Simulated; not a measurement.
# NaBe4H8: from a guess to a relaxed structure

Aim: relax a trial structure of NaBe4H8 and see where it ends.

Computed with an electronic-structure code (DFT PBE, scalar-relativistic, plane waves, PAW, unless a step's input says otherwise).

**1. The system as given**

It takes space group C2 (No. 5, monoclinic). The conventional cell has a = 6.030 Å, b = 9.471 Å, c = 3.898 Å, α = 90.00°, β = 113.90°, γ = 90.00°. Na (site symmetry 2) is surrounded by 9 H at 2.63 to 2.95 Å and 6 Be at 2.85 to 2.96 Å. Be (site symmetry 1) is surrounded by 4 H at 1.13 to 1.26 Å. Be (site symmetry 2) is surrounded by 4 H at 1.21 to 1.23 Å. Be (site symmetry 2) has 4 H at 1.15 to 1.21 Å as nearest neighbours. H (site symmetry 1) has 2 Be at 1.23 Å as nearest neighbours. H (site symmetry 2) has 2 Be at 1.13 Å and 2 H at 1.15 Å as nearest neighbours. H (site symmetry 2) has 2 Be at 1.26 Å as nearest neighbours. H (site symmetry 1) is surrounded by 2 H at 1.13 to 1.15 Å and 2 Be at 1.15 Å. Only part of the 9 independent sites is listed.

Coordinates:

```cif
data_structure
_symmetry_space_group_name_H-M 'P 1'
_symmetry_Int_Tables_number 1
_cell_length_a 5.6138
_cell_length_b 5.6138
_cell_length_c 3.8978
_cell_angle_alpha 102.567
_cell_angle_beta 102.567
_cell_angle_gamma 115.034
_cell_volume 101.76
loop_
_atom_site_label
_atom_site_type_symbol
_atom_site_fract_x
_atom_site_fract_y
_atom_site_fract_z
_atom_site_occupancy
Na1 Na 0.41670 0.58330 0.00000 1
Be1 Be 0.81876 0.43041 0.80796 1
Be2 Be 0.05614 0.94386 0.00000 1
Be3 Be 0.56959 0.18124 0.19204 1
Be4 Be 0.90460 0.09540 0.50000 1
H1 H 0.93745 0.68713 0.90398 1
H2 H 0.69418 0.30582 0.50000 1
H3 H 0.69418 0.30582 0.00000 1
H4 H 0.86168 0.26290 0.65398 1
H5 H 0.31287 0.06255 0.09602 1
H6 H 0.98037 0.01963 0.75000 1
H7 H 0.98037 0.01963 0.25000 1
H8 H 0.73710 0.13832 0.34602 1
```

A structure generator made this guess: 4-connected net, bridging atoms on its edges, guests in its cages (C2, No. 5). Lengths come from tabulated atomic sizes and are only a guess.

**2. The guess as it stands, on a coarse mesh**

Input file input.yaml:

```yaml
crystal:
  lattice:
    - [3.01492033, -4.73555517, 0.0]
    - [3.01492033, 4.73555517, 0.0]
    - [-1.57914174, 0.0, 3.56355689]
  atoms:
    - { symbol: Na, position: [0.4167, 0.5833, 0.0] }
    - { symbol: Be, position: [0.81875929, 0.43040532, 0.80796374] }
    - { symbol: Be, position: [0.05614158, 0.94385842, 0.0] }
    - { symbol: Be, position: [0.56959468, 0.18124071, 0.19203626] }
    - { symbol: Be, position: [0.90459953, 0.09540047, 0.5] }
    - { symbol: H, position: [0.93745043, 0.68713187, 0.90398187] }
    - { symbol: H, position: [0.69417699, 0.30582301, 0.5] }
    - { symbol: H, position: [0.69417699, 0.30582301, 0.0] }
    - { symbol: H, position: [0.86167941, 0.26290289, 0.65398187] }
    - { symbol: H, position: [0.31286813, 0.06254957, 0.09601813] }
    - { symbol: H, position: [0.98037055, 0.01962945, 0.75] }
    - { symbol: H, position: [0.98037055, 0.01962945, 0.25] }
    - { symbol: H, position: [0.73709711, 0.13832059, 0.34601813] }
basis:
  ecutwfc: 420
kpoints:
  mp_grid: { grid: [4, 4, 6] }
hamiltonian:
  xc: pbe
scf:
  occupations: { method: gaussian, width: 0.1 }
  lower_state_search: "off"
output:
  forces: true
  stress: true
  eigenvalues: true
```

The run is started by

```bash
$ dft run input.yaml --threads 1 --pin off --max-ram 2560MiB --backend cpu --events-out ev --progress --plain --runs-dir out
```

Standard output (excerpt; [...] marks lines left out):

```text
Warning: RAYON_NUM_THREADS=1 ignored (pool sized by the plan → 1); use --threads N
[...]
Pseudopotentials: kind: paw
Pseudopotential: Na, paw, valence charge 9, recommended cutoff 420 eV (normal), Na.paw
Pseudopotential: Be, paw, valence charge 2, recommended cutoff 420 eV (normal), Be.paw
Pseudopotential: H, paw, valence charge 1, recommended cutoff 420 eV (normal), H.paw
Functional definition: PBE
[...]
Crystal: 13 atoms, lattice volume = 101.756 Å³
Basis set: ecut = 420 eV, 2005 PW (Γ), exchange–correlation on 80×80×54 points (8 copies of the dense FFT grid, shifted against one another)
Bands: 26, of which v1, the nominal top of the filled ones, is band 13 counted from 1 (12 counted from 0)
Symmetry: 2 space group operations
[...]
Fermi energy:    4.200344 eV
[...]
--- Forces (eV/Å), atoms counted from 1 ---
  atom   1  Na    -0.00000000     0.13843299     0.00000000
  atom   2  Be     0.99676502     2.31513241     4.25989907
  atom   3  Be     0.00000000    -0.29198712    -0.00000000
  atom   4  Be    -0.99676502     2.31513241    -4.25989907
  atom   5  Be     0.00000000    -4.23941915    -0.00000000
  atom   6  H     -0.07779179    -0.49732972    -0.04522226
  atom   7  H     -0.00000000     5.06608532     0.00000000
  atom   8  H     -0.00000000     0.34667990     0.00000000
[...]
--- Stress (GPa, compression-positive) ---
       22.210283      -0.000000       3.752006
       -0.000000      49.453938       0.000000
        3.752203       0.000000      47.067987
  P = ⅓ Tr σ = 39.5774 GPa (395.774 kbar)
--- Band table (eV; the first three rows and the last of 34) ---
[... band rows left out ...]
[...]
```

It took 9.4 s on 1 thread of Arm Neoverse V1, shared host; peak memory 0.34 GiB.

From the probe: pressure 39.6 GPa, largest force 5.27 eV/Å, gap on this mesh none (metal). A cheap, loose relaxation comes first.

[end of part 1 of 3]
